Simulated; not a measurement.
Program: an electronic-structure code.

Input:

```yaml
crystal:
  lattice:
    - [8.606, 0.0, 0.0]
    - [0.0, 8.606, 0.0]
    - [0.0, 0.0, 8.606]
  atoms:
    - { symbol: Mg, position: [0.50144388, -4.366e-05, -0.01180507] }
    - { symbol: O, position: [0.74751958, 0.24731351, 0.24988799] }
    - { symbol: Mg, position: [0.75019739, 0.25031831, -0.00031593] }
    - { symbol: O, position: [0.00022743, 0.49994181, 0.2500186] }
    - { symbol: Mg, position: [0.76173859, -6.966e-05, 0.24841782] }
    - { symbol: O, position: [0.00022149, 0.24897344, 0.49906073] }
    - { symbol: Mg, position: [-0.00137153, -4.557e-05, -0.00204522] }
    - { symbol: O, position: [0.25268192, 0.24737435, 0.24972386] }
    - { symbol: Mg, position: [0.25010261, 0.25100123, -0.00010802] }
    - { symbol: O, position: [0.49991856, 0.49993218, 0.24995964] }
    - { symbol: Mg, position: [0.50031385, 0.49993458, -0.00208521] }
    - { symbol: O, position: [0.74751623, 0.75256906, 0.24985688] }
    - { symbol: Mg, position: [0.75019311, 0.74956643, -0.00032269] }
    - { symbol: O, position: [-0.00041975, -6.508e-05, 0.24962477] }
    - { symbol: Mg, position: [0.23702178, -5.492e-05, 0.24528099] }
    - { symbol: O, position: [0.50013449, 0.24738778, 0.49725151] }
    - { symbol: Mg, position: [0.50018982, 0.26206039, 0.24968839] }
    - { symbol: O, position: [0.74951593, 0.49995184, 0.49911242] }
    - { symbol: Mg, position: [0.75196011, 0.49994043, 0.24956744] }
    - { symbol: O, position: [0.00024063, 0.75092479, 0.49907378] }
    - { symbol: Mg, position: [0.50458688, -6.812e-05, 0.51290691] }
    - { symbol: O, position: [0.7494563, 0.24912934, 0.74954938] }
    - { symbol: Mg, position: [0.7499937, 0.25101134, 0.49978102] }
    - { symbol: O, position: [0.00036067, 0.49993841, 0.74953843] }
    - { symbol: Mg, position: [0.75193865, -6.183e-05, 0.75127937] }
    - { symbol: O, position: [0.00033137, 0.24913115, 0.00046281] }
    - { symbol: Mg, position: [-1.864e-05, 0.49993773, -0.00100864] }
    - { symbol: O, position: [0.25267995, 0.75252041, 0.24976336] }
    - { symbol: Mg, position: [0.25010795, 0.74888306, -0.00010981] }
    - { symbol: F, position: [0.50460925, 1.167e-05, 0.24515548] }
    - { symbol: Mg, position: [-5.559e-05, 0.25175053, 0.24982349] }
    - { symbol: O, position: [0.25078912, 0.4999264, 0.49909511] }
    - { symbol: Mg, position: [0.24819161, 0.49994347, 0.24885494] }
    - { symbol: O, position: [0.5001187, 0.75250852, 0.49724151] }
    - { symbol: Mg, position: [0.500199, 0.73778646, 0.24966619] }
    - { symbol: O, position: [0.74745452, -7.116e-05, 0.49721182] }
    - { symbol: Mg, position: [-0.00626535, -6.139e-05, 0.50183474] }
    - { symbol: O, position: [0.25081048, 0.2489981, 0.74968957] }
    - { symbol: Mg, position: [0.25019464, 0.25446759, 0.49969176] }
    - { symbol: O, position: [0.49987877, 0.4999351, 0.74965416] }
    - { symbol: Mg, position: [0.50102492, 0.49992805, 0.50170386] }
    - { symbol: O, position: [0.7494344, 0.75073993, 0.74957089] }
    - { symbol: Mg, position: [0.74999381, 0.74887045, 0.49978554] }
    - { symbol: O, position: [1.892e-05, -5.831e-05, 0.74989445] }
    - { symbol: Mg, position: [0.24805384, -3.524e-05, 0.75613962] }
    - { symbol: O, position: [0.50000794, 0.24736966, 0.00230367] }
    - { symbol: Mg, position: [0.50005772, 0.25175231, 0.7499495] }
    - { symbol: O, position: [0.74951573, 0.49993086, 0.00037058] }
    - { symbol: Mg, position: [0.75090377, 0.49993173, 0.74991462] }
    - { symbol: O, position: [0.00032707, 0.75076799, 0.00044675] }
    - { symbol: Mg, position: [-6.26e-05, 0.7481277, 0.24981547] }
    - { symbol: Mg, position: [-0.00078391, 0.49993891, 0.50054819] }
    - { symbol: O, position: [0.2508271, 0.75090506, 0.74965904] }
    - { symbol: Mg, position: [0.25020319, 0.74536556, 0.4996853] }
    - { symbol: O, position: [0.50024058, -4.046e-05, 0.75032259] }
    - { symbol: Mg, position: [0.0001863, 0.25065556, 0.74969756] }
    - { symbol: O, position: [0.2507786, 0.49994113, 0.00037182] }
    - { symbol: Mg, position: [0.24934871, 0.49994177, 0.75067745] }
    - { symbol: O, position: [0.50000518, 0.75254514, 0.00231416] }
    - { symbol: Mg, position: [0.50007178, 0.74813929, 0.7499633] }
    - { symbol: O, position: [0.7480437, -3.916e-05, 0.0018111] }
    - { symbol: Mg, position: [0.00018192, 0.74923005, 0.74971257] }
    - { symbol: O, position: [0.25274071, -4.84e-05, 0.00242066] }
total_charge: 1
basis:
  ecutwfc: 420.0
kpoints:
  mp_grid: { grid: [1, 1, 1] }
hamiltonian:
  xc: pbe
  pseudopotentials: { kind: paw, paw: { folder: soft_1 } }
scf:
  occupations: { method: gaussian, width: 0.02 }
  lower_state_search: "off"
  max_iter: 84
neb:
  images: 0
  f_tol: 0.03
  initial_path: idpp
  max_iterations: 8
  final_atoms:
    - { symbol: Mg, position: [0.50199015, 0.0, -0.00608113] }
    - { symbol: O, position: [0.74993732, 0.24911061, 0.2507209] }
    - { symbol: Mg, position: [0.74991479, 0.25075166, 8.521e-05] }
    - { symbol: O, position: [0.00061899, 0.5, 0.25073067] }
    - { symbol: Mg, position: [0.75608113, 0.0, 0.24800985] }
    - { symbol: O, position: [0.00252553, 0.2474022, 0.4999131] }
    - { symbol: Mg, position: [-0.00188756, 0.0, -0.00149267] }
    - { symbol: O, position: [0.25001072, 0.24719079, 0.25257288] }
    - { symbol: Mg, position: [0.25002482, 0.25185983, -0.00013611] }
    - { symbol: O, position: [0.49926788, 0.5, 0.25073212] }
    - { symbol: Mg, position: [0.5007793, 0.5, -0.00090048] }
    - { symbol: O, position: [0.74993732, 0.75088939, 0.2507209] }
    - { symbol: Mg, position: [0.74991479, 0.74924834, 8.521e-05] }
    - { symbol: O, position: [0.00250168, 0.0, 0.25264344] }
    - { symbol: Mg, position: [0.24541252, 0.0, 0.23671176] }
    - { symbol: O, position: [0.49742712, 0.24719079, 0.49998928] }
    - { symbol: Mg, position: [0.49996413, 0.2544931, 0.25003587] }
    - { symbol: O, position: [0.74981687, 0.5, 0.49979592] }
    - { symbol: Mg, position: [0.75090048, 0.5, 0.2492207] }
    - { symbol: O, position: [0.00252553, 0.7525978, 0.4999131] }
    - { symbol: Mg, position: [0.51328824, 0.0, 0.50458748] }
    - { symbol: O, position: [0.74977323, 0.2491763, 0.74934904] }
    - { symbol: Mg, position: [0.75013611, 0.25185983, 0.49997518] }
    - { symbol: O, position: [0.0006073, 0.5, 0.7493927] }
    - { symbol: Mg, position: [0.75149267, 0.0, 0.75188756] }
    - { symbol: O, position: [0.00065096, 0.2491763, 0.00022677] }
    - { symbol: Mg, position: [-0.00082283, 0.5, -9.047e-05] }
    - { symbol: O, position: [0.25001072, 0.75280921, 0.25257288] }
    - { symbol: Mg, position: [0.25002482, 0.74814017, -0.00013611] }
    - { symbol: F, position: [0.24522186, 0.0, 0.50477814] }
    - { symbol: Mg, position: [9.661e-05, 0.25109669, 0.24998394] }
    - { symbol: O, position: [0.25020057, 0.5, 0.49979943] }
    - { symbol: Mg, position: [0.24907583, 0.5, 0.24813009] }
    - { symbol: O, position: [0.49742712, 0.75280921, 0.49998928] }
    - { symbol: Mg, position: [0.49996413, 0.7455069, 0.25003587] }
    - { symbol: O, position: [0.75064156, 0.0, 0.50030882] }
    - { symbol: Mg, position: [-0.01158667, 0.0, 0.50127216] }
    - { symbol: O, position: [0.2500869, 0.2474022, 0.74747447] }
    - { symbol: Mg, position: [0.24999301, 0.26218243, 0.50000699] }
    - { symbol: O, position: [0.49926933, 0.5, 0.74938101] }
    - { symbol: Mg, position: [0.50186991, 0.5, 0.50092417] }
    - { symbol: O, position: [0.74977323, 0.7508237, 0.74934904] }
    - { symbol: Mg, position: [0.75013611, 0.74814017, 0.49997518] }
    - { symbol: O, position: [0.00205372, 0.0, 0.74794628] }
    - { symbol: Mg, position: [0.24872784, 0.0, 0.76158667] }
    - { symbol: O, position: [0.4992791, 0.24911061, 6.268e-05] }
    - { symbol: Mg, position: [0.50001606, 0.25109669, 0.74990339] }
    - { symbol: O, position: [0.74975611, 0.5, 0.00024389] }
    - { symbol: Mg, position: [0.75009047, 0.5, 0.75082283] }
    - { symbol: O, position: [0.00065096, 0.7508237, 0.00022677] }
    - { symbol: Mg, position: [9.661e-05, 0.74890331, 0.24998394] }
    - { symbol: Mg, position: [-0.00190842, 0.5, 0.50019868] }
    - { symbol: O, position: [0.2500869, 0.7525978, 0.74747447] }
    - { symbol: Mg, position: [0.24999301, 0.73781757, 0.50000699] }
    - { symbol: O, position: [0.49735656, 0.0, 0.74749832] }
    - { symbol: Mg, position: [-0.00017726, 0.25050269, 0.75017726] }
    - { symbol: O, position: [0.25020408, 0.5, 0.00018313] }
    - { symbol: Mg, position: [0.24980132, 0.5, 0.75190842] }
    - { symbol: O, position: [0.4992791, 0.75088939, 6.268e-05] }
    - { symbol: Mg, position: [0.50001606, 0.74890331, 0.74990339] }
    - { symbol: O, position: [0.75016963, 0.0, -0.00016963] }
    - { symbol: Mg, position: [-0.00017726, 0.74949731, 0.75017726] }
    - { symbol: O, position: [0.24969118, 0.0, -0.00064156] }
  order_check: true
```

Launched with:

```bash
$ dft run input.yaml --threads 4 --pin off --max-ram 10240MiB --backend cpu --events-out ev --progress --plain --runs-dir out
```

Q: What does the program answer?

A: The program refused the input.

```
Error: invalid value for `neb.images`: must be ≥ 1; got 0
```

The PBE path search behind this (63 atoms in its input) lasted 0.02 s of wall time on 4 threads of Arm Neoverse V2. The host was shared, so the time is rough. The program was a development build.
